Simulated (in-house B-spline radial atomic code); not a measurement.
# Am⁹⁺: ionisation energy by several methods

The task here is to estimate one member of a computed series from the others.

The numbers are computed with in-house B-spline radial atomic code version 1 (non-relativistic, several functionals, spin-polarised, exact exchange averaged over the configuration; spherical all-electron atom at the radial basis limit), except any that are marked as measured or tabulated.

## Starting point

```
element       : americium (Z = 95)
charge        : +9
electrons     : 86
configuration : [Xe] 4f14 5d10 5f3 6s2 6p3
nucleus       : point
```

Outer shells as boxes (Hund's rule):

[Xe] 4f14 5d10 5f3 6s2 6p3
```
[Xe] core
4f [↑↓][↑↓][↑↓][↑↓][↑↓][↑↓][↑↓]
5d [↑↓][↑↓][↑↓][↑↓][↑↓]
5f [↑ ][↑ ][↑ ][  ][  ][  ][  ]
6s [↑↓]
6p [↑ ][↑ ][↑ ]
```

Where spins are not typed, each open shell is filled with up spins first.

Set-up of the first run:

Settings of the run:

```ini
Z = 95
electrons = 86.0
configuration = [Xe] 4f14 5d10 5f3 6s2 6p3
hamiltonian = nr
method = bhandhlyp
spin_polarised = True
exact_exchange = averaged over the configuration
```

Command:

```
> python run_scf.py task.json out
```

The settings of every run stand in task.json; they run in order.

Steps of the session up to this table: BHandHLYP, a global hybrid; B97-1, a global hybrid; PBE0, a global hybrid; r2SCAN0, a global hybrid; B3LYP, a global hybrid.

One table of the session follows, with a row left open; its other results are not shown here.

```
   method  ΔSCF (eV)
BHandHLYP     139.38
    B97-1          ?
     PBE0     139.57
  r2SCAN0     140.05
    B3LYP     139.42
```

Q: Estimate the row for B97-1 from the others.

The run gave: ΔSCF (eV): 139.43. In the column «ΔSCF (eV)» it lies between B3LYP (139.42) and PBE0 (139.57).

Caveats from the session: The table's own uncertainty is as large as these misses, so the order means little. These runs lack relativity altogether, which can outweigh the gaps between the methods, so the nearest may be so by luck. These runs leave out relativity, which matters at this nuclear charge.

Cost: 5 timed runs behind this needed 0.85 to 1.1 s of wall time each (median 0.91 s), on one thread (processor not recorded).
